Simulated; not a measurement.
# InBi3: from a guess to a relaxed structure

Where does this trial cell of InBi3 go when cell and atoms are let free?

Method: DFT PBE, scalar-relativistic, plane waves, PAW.

2 further runs of the same task are left out: 1 that didn't finish, 1 set aside as unsound or not needed.

### Step 1. The starting structure

Symmetry: Fm-3m, No. 225, cubic system. Conventional cell: a = 7.270 Å, b = 7.270 Å, c = 7.270 Å, α = 90.00°, β = 90.00°, γ = 90.00°. In (site symmetry m-3m) has 8 Bi at 3.15 Å in its first shell of neighbours. Around Bi (site symmetry -43m) lie 4 In at 3.15 Å and 4 Bi at 3.15 Å. Bi (site symmetry m-3m) has 8 Bi at 3.15 Å in its first shell of neighbours.

As a file:

```
In Bi
1.0
     0.00000    3.63507    3.63507
     3.63507    0.00000    3.63507
     3.63507    3.63507    0.00000
In Bi
1 3
Cartesian
  0.0000 0.0000 0.0000
  1.8175 1.8175 1.8175
  5.4526 5.4526 5.4526
  3.6351 3.6351 3.6351
```

The cell is invented: species swapped into a database cell of TmF3 (Fm-3m, No. 225), with In on the Tm sites and Bi on the F sites. Lengths come from tabulated atomic sizes and are only a guess.

### Step 2. A first look at the guess

input.yaml

```yaml
crystal:
  lattice:
    - [0.0, 3.63507244, 3.63507244]
    - [3.63507244, 0.0, 3.63507244]
    - [3.63507244, 3.63507244, 0.0]
  atoms:
    - { symbol: In, position: [0.0, 0.0, 0.0] }
    - { symbol: Bi, position: [0.25, 0.25, 0.25] }
    - { symbol: Bi, position: [0.75, 0.75, 0.75] }
    - { symbol: Bi, position: [0.5, 0.5, 0.5] }
basis:
  ecutwfc: 420
kpoints:
  mp_grid: { grid: [4, 4, 4] }
hamiltonian:
  xc: pbe
scf:
  occupations: { method: gaussian, width: 0.1 }
  lower_state_search: "off"
output:
  forces: true
  stress: true
  eigenvalues: true
```

Launch:

```
dft run input.yaml --threads 1 --pin off --max-ram 2560MiB --backend cpu --events-out ev --progress --plain --runs-dir out
```

Log (excerpt; [...] marks lines left out):

```text
[...]
SCF converged after 6 iterations
Free energy (F): -42785.489248 eV
[...]
E sigma→0 (E₀):  -42785.474676 eV
Entropy (-TS):   -0.029143 eV (-7.286 meV/atom)
Fermi energy:    15.313836 eV
[...]
--- Forces (eV/Å), atoms counted from 1 ---
  atom   1  In    -0.00000000     0.00000000    -0.00000000
  atom   2  Bi     0.00000000     0.00000000     0.00000000
  atom   3  Bi     0.00000000     0.00000000     0.00000000
  atom   4  Bi     0.00000000    -0.00000000     0.00000000
[...]
--- Stress (GPa, compression-positive) ---
       19.074908      -0.000000       0.000000
       -0.000000      19.074908       0.000000
        0.000000      -0.000000      19.074908
  P = ⅓ Tr σ = 19.0749 GPa (190.749 kbar)
--- Band table (eV; the first three rows and the last of 8) ---
[...]
```

Wall time 1.4 s (1 thread of AMD EPYC 7B13 (Zen 3), shared host); peak memory 0.41 GiB.

From the probe: pressure 19.1 GPa, largest force 0.00 eV/Å, gap on this mesh none (metal). A cheap, loose relaxation comes first.

### Step 3. Rough relaxation on the coarse mesh

Changes to input.yaml since step 2:

```diff
@@ -23 +23,6 @@
   eigenvalues: true
+relax:
+  adjacent_minimum: "off"
+  f_tol: 0.04
+  max_steps: 70
+  cell: { stress_tol: 0.4 }
```

Launch:

```
dft run input.yaml --threads 1 --pin off --max-ram 2560MiB --backend cpu --events-out ev --progress --plain --runs-dir out
```

Log:

```text
Warning: RAYON_NUM_THREADS=1 ignored (pool sized by the plan → 1); use --threads N
Engine: dft, x86_64-unknown-linux-gnu
Pseudopotentials: kind: paw
Pseudopotential: In, paw, valence charge 13, recommended cutoff 420 eV (normal), In.paw
Pseudopotential: Bi, paw, valence charge 15, recommended cutoff 420 eV (normal), Bi.paw
Functional definition: PBE
  parameter kappa = 0.804
  parameter beta = 0.06672455060314922
  exchange = pbe_x(kappa = kappa, mu = beta*pi^2/3)
  correlation = pbe_c(beta = beta)
Crystal: 4 atoms, lattice volume = 96.066 Å³
Basis set: ecut = 420 eV, 1893 PW (Γ), exchange–correlation on 72×72×72 points (8 copies of the dense FFT grid, shifted against one another)
Bands: 35, of which v1, the nominal top of the filled ones, is band 29 counted from 1 (28 counted from 0)
Symmetry: 48 space group operations
Space group: Fm-3m (ITA 225), of the structure as read, at distance tolerance 4.6e-5 Å
k-points: 8 of 64
Non-local potential: In, projectors of the file, l = 0: 2, l = 1: 2, l = 2: 2, l = 3: 2
Non-local potential: Bi, projectors of the file, l = 0: 2, l = 1: 2, l = 2: 2, l = 3: 2
PAW form: soft (Blöchl's): semilocal exchange-correlation on the pseudo side does not see the compensation charge
PAW one-centre angular grid: In, 590 points (default); XC on 64 Gauss nodes
PAW one-centre angular grid: Bi, 590 points (default); XC on 64 Gauss nodes
Initial density: superposition of atomic densities (neutral atoms: chi_scale 0, normalization atom), corrected by the library's trained network
Initial wavefunctions: pseudopotential atomic-orbital guess
Functional: x = pbe(κ = 0.804, μ = 0.2195149727645171), c = pbe(β = 0.06672455060314922)
SCF iter   1: F=—  HF=-42785.493680 eV  |F-HF|=—  |Δ(HF+E_count)|=         —  Δρ=3.61e-3  dr2=1.75e-2  ethr=1.77e-3  ⟨swp⟩=8.9  Hψ=1331  notcnv=0
preconditioner: auto → Kerker (q_TF=auto, 2.508 Å⁻¹)  [metal: Δε(μ)=0.155 eV  Ē_g=19.245 eV  σ=0.100 eV  W_gap=0.49  n_scr=26 (ndim 8)  ℏωp=28.9 eV  f_vac=0.000  D(μ)=5.67/eV (n_scr^D=58)]
SCF iter   2: F=—  HF=-42785.490868 eV  |F-HF|=—  |Δ(HF+E_count)|=   2.81e-3  Δρ=2.37e-3  dr2=7.13e-3  ethr=3.01e-5  ⟨swp⟩=1.5  Hψ=363  notcnv=0
preconditioner: auto → Resta (q_TF=auto, 2.508 Å⁻¹)  ε∞=3.2  [insulator: Δε(μ)=0.160 eV  Ē_g=19.257 eV  σ=0.100 eV  W_gap=0.50  n_scr=26 (ndim 8)  ℏωp=28.9 eV  f_vac=0.000  D(μ)=5.72/eV (n_scr^D=58)  ε∞_Penn≈3.2]
SCF iter   3: F=—  HF=-42785.489271 eV  |F-HF|=—  |Δ(HF+E_count)|=   1.60e-3  Δρ=3.74e-4  dr2=1.67e-4  ethr=1.23e-5  ⟨swp⟩=2.0  Hψ=330  notcnv=0
SCF iter   4: F=—  HF=-42785.489225 eV  |F-HF|=—  |Δ(HF+E_count)|=   4.66e-5  Δρ=1.04e-4  dr2=8.96e-6  ethr=2.87e-7  ⟨swp⟩=2.0  Hψ=386  notcnv=0
SCF iter   5: F=—  HF=-42785.489248 eV  |F-HF|=—  |Δ(HF+E_count)|=   2.29e-5  Δρ=1.89e-5  dr2=3.05e-7  ethr=1.55e-8  ⟨swp⟩=2.2  Hψ=506  notcnv=0
SCF iter   6: F=-42785.489248 eV  HF=-42785.489248 eV  |F-HF|=1.20e-9  |Δ(HF+E_count)|=   5.32e-8  Δρ=4.72e-6  dr2=1.92e-8  ethr=1.72e-10  ⟨swp⟩=8.8  Hψ=1390  notcnv=0
SCF 1 converged in 6 iterations: F = -42785.489248 eV  dr2 = 1.92e-8
relax step   1: F+E_penalty+E_count = -42785.48924769 eV  Δ(F+E_penalty+E_count) = +0.000e0 eV  max|allowed force component| = 2.429e-17 eV/Å  Δτ_max = 0.0000 Å  P = +19.075 GPa  Ω = 96.066 Å³  (6 SCF iters, dr2 threshold 1.00e-7 eV, accepted)
Crystal: 4 atoms, lattice volume = 110.812 Å³
Basis set: ecut = 420 eV, 2109 PW (Γ), exchange–correlation on 72×72×72 points (8 copies of the dense FFT grid, shifted against one another)
Initial density: handed on by an earlier stage of this run
Initial wavefunctions: those handed on with the density
iter 1 solved again at ethr=4.40e-5 eV; its pass at ethr=3.10e-3 eV (dr2=2.55e-2 eV) is discarded
SCF iter   1: F=—  HF=-42786.550281 eV  |F-HF|=—  |Δ(HF+E_count)|=         —  Δρ=3.28e-3  dr2=2.71e-2  ethr=4.40e-5  ⟨swp⟩=1.8  Hψ=1796  notcnv=0
preconditioner: auto → Kerker (q_TF=auto, 2.449 Å⁻¹)  [metal: Δε(μ)=0.041 eV  Ē_g=18.712 eV  σ=0.100 eV  W_gap=0.23  n_scr=26 (ndim 8)  ℏωp=26.9 eV  f_vac=0.000  D(μ)=7.65/eV (n_scr^D=64)]
SCF iter   2: F=—  HF=-42786.546214 eV  |F-HF|=—  |Δ(HF+E_count)|=   4.07e-3  Δρ=2.13e-3  dr2=1.17e-2  ethr=4.40e-5  ⟨swp⟩=1.0  Hψ=280  notcnv=0
SCF iter   3: F=—  HF=-42786.543173 eV  |F-HF|=—  |Δ(HF+E_count)|=   3.04e-3  Δρ=2.52e-4  dr2=1.07e-4  ethr=2.02e-5  ⟨swp⟩=2.0  Hψ=336  notcnv=0
SCF iter   4: F=—  HF=-42786.543081 eV  |F-HF|=—  |Δ(HF+E_count)|=   9.18e-5  Δρ=6.24e-5  dr2=7.38e-6  ethr=1.84e-7  ⟨swp⟩=2.4  Hψ=422  notcnv=0
SCF iter   5: F=-42786.543080 eV  HF=-42786.543080 eV  |F-HF|=1.52e-7  |Δ(HF+E_count)|=   2.81e-7  Δρ=1.40e-5  dr2=3.20e-7  ethr=6.90e-10  ⟨swp⟩=5.8  Hψ=1409  notcnv=0
SCF 2 converged in 5 iterations: F = -42786.543080 eV  dr2 = 3.20e-7
relax step   2: F+E_penalty+E_count = -42786.54308027 eV  Δ(F+E_penalty+E_count) = -1.054e0 eV  max|allowed force component| = 6.708e-17 eV/Å  Δτ_max = 0.0000 Å  P = +5.798 GPa  Ω = 110.812 Å³  energy of the carried Pulay correction = -4.307e-3 eV  (5 SCF iters, dr2 threshold 4.00e-7 eV, accepted)
Crystal: 4 atoms, lattice volume = 118.755 Å³
Basis set: ecut = 420 eV, 2277 PW (Γ), exchange–correlation on 72×72×72 points (8 copies of the dense FFT grid, shifted against one another)
iter 1 solved again at ethr=7.01e-6 eV; its pass at ethr=3.10e-3 eV (dr2=4.06e-3 eV) is discarded
SCF iter   1: F=—  HF=-42786.725846 eV  |F-HF|=—  |Δ(HF+E_count)|=         —  Δρ=1.43e-3  dr2=4.76e-3  ethr=7.01e-6  ⟨swp⟩=3.0  Hψ=1822  notcnv=0
preconditioner: auto → Resta (q_TF=auto, 2.421 Å⁻¹)  ε∞=3.0  [insulator: Δε(μ)=0.151 eV  Ē_g=18.450 eV  σ=0.100 eV  W_gap=0.70  n_scr=26 (ndim 8)  ℏωp=26.0 eV  f_vac=0.000  D(μ)=5.63/eV (n_scr^D=58)  ε∞_Penn≈3.0]
SCF iter   2: F=—  HF=-42786.724870 eV  |F-HF|=—  |Δ(HF+E_count)|=   9.76e-4  Δρ=7.25e-4  dr2=7.09e-4  ethr=7.01e-6  ⟨swp⟩=2.0  Hψ=336  notcnv=0
SCF iter   3: F=—  HF=-42786.724761 eV  |F-HF|=—  |Δ(HF+E_count)|=   1.09e-4  Δρ=2.38e-4  dr2=6.19e-5  ethr=1.22e-6  ⟨swp⟩=1.9  Hψ=316  notcnv=0
SCF iter   4: F=—  HF=-42786.724774 eV  |F-HF|=—  |Δ(HF+E_count)|=   1.28e-5  Δρ=4.22e-5  dr2=2.32e-6  ethr=1.07e-7  ⟨swp⟩=2.0  Hψ=510  notcnv=0
SCF iter   5: F=-42786.724775 eV  HF=-42786.724775 eV  |F-HF|=2.04e-8  |Δ(HF+E_count)|=   6.02e-7  Δρ=9.99e-6  dr2=1.07e-7  ethr=6.90e-10  ⟨swp⟩=7.2  Hψ=1334  notcnv=0
SCF 3 converged in 5 iterations: F = -42786.724775 eV  dr2 = 1.07e-7
relax step   3: F+E_penalty+E_count = -42786.72477459 eV  Δ(F+E_penalty+E_count) = -1.817e-1 eV  max|allowed force component| = 7.864e-17 eV/Å  Δτ_max = 0.0000 Å  P = +1.865 GPa  Ω = 118.755 Å³  energy of the carried Pulay correction = -6.384e-3 eV  (5 SCF iters, dr2 threshold 4.00e-7 eV, accepted)
Crystal: 4 atoms, lattice volume = 122.931 Å³
Basis set: ecut = 420 eV, 2421 PW (Γ), exchange–correlation on 72×72×72 points (8 copies of the dense FFT grid, shifted against one another)
iter 1 solved again at ethr=1.83e-6 eV; its pass at ethr=3.10e-3 eV (dr2=1.06e-3 eV) is discarded
SCF iter   1: F=—  HF=-42786.751237 eV  |F-HF|=—  |Δ(HF+E_count)|=         —  Δρ=7.78e-4  dr2=1.13e-3  ethr=1.83e-6  ⟨swp⟩=3.0  Hψ=1734  notcnv=0
preconditioner: auto → Resta (q_TF=auto, 2.407 Å⁻¹)  ε∞=2.9  [insulator: Δε(μ)=0.193 eV  Ē_g=18.330 eV  σ=0.100 eV  W_gap=0.81  n_scr=26 (ndim 8)  ℏωp=25.5 eV  f_vac=0.000  D(μ)=4.83/eV (n_scr^D=50)  ε∞_Penn≈2.9]
SCF iter   2: F=—  HF=-42786.751049 eV  |F-HF|=—  |Δ(HF+E_count)|=   1.88e-4  Δρ=4.15e-4  dr2=1.69e-4  ethr=1.83e-6  ⟨swp⟩=2.0  Hψ=331  notcnv=0
SCF iter   3: F=—  HF=-42786.751105 eV  |F-HF|=—  |Δ(HF+E_count)|=   5.64e-5  Δρ=1.37e-4  dr2=2.21e-5  ethr=2.91e-7  ⟨swp⟩=2.0  Hψ=382  notcnv=0
SCF iter   4: F=—  HF=-42786.751107 eV  |F-HF|=—  |Δ(HF+E_count)|=   1.79e-6  Δρ=2.23e-5  dr2=6.59e-7  ethr=3.81e-8  ⟨swp⟩=2.6  Hψ=477  notcnv=0
SCF iter   5: F=-42786.751107 eV  HF=-42786.751107 eV  |F-HF|=6.53e-9  |Δ(HF+E_count)|=   2.64e-7  Δρ=5.18e-6  dr2=2.81e-8  ethr=6.90e-10  ⟨swp⟩=6.5  Hψ=1208  notcnv=0
SCF 4 converged in 5 iterations: F = -42786.751107 eV  dr2 = 2.81e-8
relax step   4: F+E_penalty+E_count = -42786.75110731 eV  Δ(F+E_penalty+E_count) = -2.633e-2 eV  max|allowed force component| = 6.288e-17 eV/Å  Δτ_max = 0.0000 Å  P = +0.278 GPa  Ω = 122.931 Å³  energy of the carried Pulay correction = -7.416e-3 eV  (5 SCF iters, dr2 threshold 4.00e-7 eV, accepted)
Basis set: ecut = 420 eV, 2421 PW (Γ), exchange–correlation on 80×80×80 points (8 copies of the dense FFT grid, shifted against one another)
Initial wavefunctions: pseudopotential atomic-orbital guess (no wavefunctions were taken with the density)
iter 1 solved again at ethr=2.40e-7 eV; its pass at ethr=3.10e-3 eV (dr2=1.39e-4 eV) is discarded
SCF iter   1: F=—  HF=-42786.741919 eV  |F-HF|=—  |Δ(HF+E_count)|=         —  Δρ=1.64e-3  dr2=8.06e-5  ethr=2.40e-7  ⟨swp⟩=3.2  Hψ=2018  notcnv=0
preconditioner: auto → Resta (q_TF=auto, 2.407 Å⁻¹)  ε∞=2.9  [insulator: Δε(μ)=0.191 eV  Ē_g=18.324 eV  σ=0.100 eV  W_gap=0.80  n_scr=26 (ndim 8)  ℏωp=25.5 eV  f_vac=0.000  D(μ)=4.93/eV (n_scr^D=50)  ε∞_Penn≈2.9]
SCF iter   2: F=—  HF=-42786.755300 eV  |F-HF|=—  |Δ(HF+E_count)|=   1.34e-2  Δρ=8.25e-4  dr2=1.97e-5  ethr=1.39e-7  ⟨swp⟩=2.0  Hψ=352  notcnv=0
SCF iter   3: F=—  HF=-42786.759765 eV  |F-HF|=—  |Δ(HF+E_count)|=   4.46e-3  Δρ=2.71e-5  dr2=1.47e-7  ethr=3.40e-8  ⟨swp⟩=2.0  Hψ=347  notcnv=0
SCF iter   4: F=—  HF=-42786.759773 eV  |F-HF|=—  |Δ(HF+E_count)|=   8.53e-6  Δρ=1.84e-6  dr2=1.95e-9  ethr=4.41e-12  ⟨swp⟩=7.0  Hψ=1637  notcnv=0
SCF iter   5: F=-42786.759773 eV  HF=-42786.759773 eV  |F-HF|=2.04e-10  |Δ(HF+E_count)|=   1.69e-9  Δρ=6.07e-7  dr2=3.00e-10  ethr=3.36e-12  ⟨swp⟩=2.8  Hψ=968  notcnv=0
SCF 5 converged in 5 iterations: F = -42786.759773 eV  dr2 = 3.00e-10
relax step   5: F+E_penalty+E_count = -42786.75977335 eV  Δ(F+E_penalty+E_count) = -8.666e-3 eV  max|allowed force component| = 3.354e-17 eV/Å  Δτ_max = 0.0000 Å  P = +0.390 GPa  Ω = 122.931 Å³  stress off target by 3.90e-1 GPa  SCF on the basis re-selected at this cell (its energy is not comparable with the rows above)  (5 SCF iters)
basis re-selected at this cell: Δ(F+E_penalty+E_count) = -8.666e-3 eV, ΔP = +0.111 GPa vs the last step (what re-selecting the basis moved, of the pressure what is left beyond the Pulay correction that the steps carried, after the strain that the cell walked since its last selection, with what the two solves' SCF thresholds leave and, on support functions, any second-order correction that the steps lacked; it is no measure of the basis error at this ecutwfc). The dense FFT grid was sized anew with the basis: this SCF ran on 40×40×40 points, the steps before it on 36×36×36, so part of this shift can come from that change (see relax.cell in the input reference). This SCF's stress stands 3.90e-1 GPa from its target on what of the cell is left free (relax.cell.stress_tol is 4.00e-1 GPa) and its largest allowed force component is 3.35e-17 eV/Å (relax.f_tol is 4.00e-2 eV/Å): within both
SCF converged after 5 iterations
Free energy (F): -42786.759773 eV
Harris-Foulkes:  -42786.759773 eV  (|F-HF|=2.04e-10)
Internal energy: -42786.735159 eV  (E = F + TS)
E sigma→0 (E₀):  -42786.747466 eV
Entropy (-TS):   -0.024614 eV (-6.154 meV/atom)
Fermi energy:    11.028251 eV
--- Per-component energies (eV) ---
  E_band       = -291.950972
  E_kinetic    = 1146.628049
  E_local      = -5353.899163  (includes V_loc(G=0)·N_el)
  E_nonlocal   = 2045.748482
  E_hartree    = 1779.308993
  E_xc         = -669.503879
  E_vxc        = -532.183113  (∫ρ·V_xc dr)
  E_paw        = -36141.284223  (= ΣΔE_a)
  E_vpaw       = -1156.862701  (= ΣTr[D̂ρ^β])
  E_aug_tail   = -0.001293  (compensation charges beyond the density's cutoff)
  E_ewald      = -5593.732125
  E_smearing   = -0.024614  (= −TS)
  E_closure    = 0.000000  (closes the sum)
  Σ components = -42786.759773   (vs F -42786.759773, Δ=0.00e0)
--- Forces (eV/Å), atoms counted from 1 ---
  atom   1  In     0.00000000    -0.00000000     0.00000000
  atom   2  Bi     0.00000000    -0.00000000     0.00000000
  atom   3  Bi    -0.00000000     0.00000000    -0.00000000
  atom   4  Bi     0.00000000    -0.00000000     0.00000000
  max |Σ_I F_I| component: 3.12e-17 eV/Å
--- Stress (GPa, compression-positive) ---
        0.389579      -0.000000      -0.000000
       -0.000000       0.389579      -0.000000
       -0.000000      -0.000000       0.389579
  P = ⅓ Tr σ = 0.3896 GPa (3.896 kbar)
--- Band table (eV; the first three rows and the last of 8) ---
  k-point 0: bands = ["-12.0072", "-12.0072", "-12.0072", "-11.9984", "-11.9984", "-11.9336", "-11.9336", "-11.9336", "-11.8953", "-11.8953", "-11.8788", "-11.8788", "-11.8575", "-11.8575", "-11.8575", "-3.5521", "-3.5521", "-3.5521", "-3.5291", "-3.5291", "-1.9972", "1.1652", "2.0853", "7.7476", "8.8411", "8.8411", "8.8411", "8.9958", "8.9958", "8.9958", "10.4564", "10.4564", "10.4564", "14.8817", "14.8817"]
  k-point 1: bands = ["-12.0165", "-12.0165", "-12.0079", "-11.9850", "-11.9850", "-11.9269", "-11.9269", "-11.9170", "-11.8997", "-11.8997", "-11.8887", "-11.8887", "-11.8744", "-11.8531", "-11.8531", "-3.5609", "-3.5501", "-3.5501", "-3.5300", "-3.5300", "-1.6124", "0.8408", "1.6550", "6.5357", "8.1242", "8.1242", "8.3617", "9.2002", "9.2002", "11.1671", "11.1671", "11.5212", "13.0041", "14.4495", "16.1208"]
  k-point 2: bands = ["-12.0248", "-12.0248", "-11.9998", "-11.9663", "-11.9663", "-11.9207", "-11.9207", "-11.9205", "-11.9120", "-11.9120", "-11.8956", "-11.8956", "-11.8801", "-11.8496", "-11.8496", "-3.5707", "-3.5485", "-3.5485", "-3.5306", "-3.5306", "-0.8382", "-0.0243", "1.3625", "5.8139", "7.9415", "7.9415", "8.7492", "8.7492", "10.2849", "10.6697", "13.0219", "13.0219", "14.1281", "14.1281", "14.3364"]
  k-point 7: bands = ["-12.0287", "-12.0114", "-12.0114", "-11.9709", "-11.9593", "-11.9288", "-11.9288", "-11.9195", "-11.9130", "-11.9065", "-11.8944", "-11.8944", "-11.8662", "-11.8662", "-11.8386", "-3.5618", "-3.5618", "-3.5440", "-3.5365", "-3.5304", "0.0581", "0.1536", "0.1536", "4.7029", "8.0170", "8.0170", "8.3935", "9.0370", "12.3227", "12.3871", "13.0275", "13.0275", "14.2088", "14.6916", "14.6916"]
--- Relaxed structure (4 steps of the walk, 4 accepted, 1 SCFs on fresh bases) ---
  F+E_penalty+E_count = -42786.75977335 eV   max|allowed force component| = 3.354e-17 eV/Å   (the final SCF, on the basis selected at the relaxed cell)
  cell:  # Å, volume = 122.9307 Å³
    - [-6.114446439474709e-34, 3.946481869029962, 3.946481869029962]
    - [3.946481869029962, -1.655995910691067e-33, 3.946481869029962]
    - [3.946481869029962, 3.946481869029962, 2.0381488131582375e-34]
  atoms:
    - { symbol: In, position: [3.460802527424037e-34, -5.698735325817091e-34, -1.751349276640088e-36] }
    - { symbol: Bi, position: [0.25, 0.25, 0.25] }
    - { symbol: Bi, position: [0.7500000000000001, 0.7500000000000001, 0.7500000000000001] }
    - { symbol: Bi, position: [0.5, 0.5, 0.5] }
```

Wall time 7.6 s (1 thread of AMD EPYC 7B13 (Zen 3), shared host); peak memory 0.45 GiB.

The steps of the relaxation:

| step | energy from step 1 (eV/cell) | largest force component (eV/Å) | pressure (GPa) | volume (Å³) |
| --- | --- | --- | --- | --- |
| 1 | 0.0000 | 0.0000 | 19.07 | 96.07 |
| 2 | -1.0538 | 0.0000 | 5.80 | 110.81 |
| 3 | -1.2355 | 0.0000 | 1.86 | 118.76 |
| 4 | -1.2619 | 0.0000 | 0.28 | 122.93 |
| 5 | -1.2705 | 0.0000 | 0.39 | 122.93 |

Step 1 is the start. Step 5 repeats the geometry before it on a plane-wave basis chosen anew for that cell, so its energy need not be comparable with the rows above.

Lengths and angles in the start's conventional setting:

|  | before | after | change |
| --- | --- | --- | --- |
| a (Å) | 7.270 | 7.893 | +8.6 % |
| b (Å) | 7.270 | 7.893 | +8.6 % |
| c (Å) | 7.270 | 7.893 | +8.6 % |
| volume (Å³/atom) | 24.02 | 30.73 | +28.0 % |
| shortest distance (Å) | 3.148 | 3.418 | +8.6 % |
| space group (0.01 Å) | Fm-3m | Fm-3m | same |

The run keeps the 48 symmetry operations of the start, so it could not have lowered the symmetry.

(Continued in part 2 of 2.)
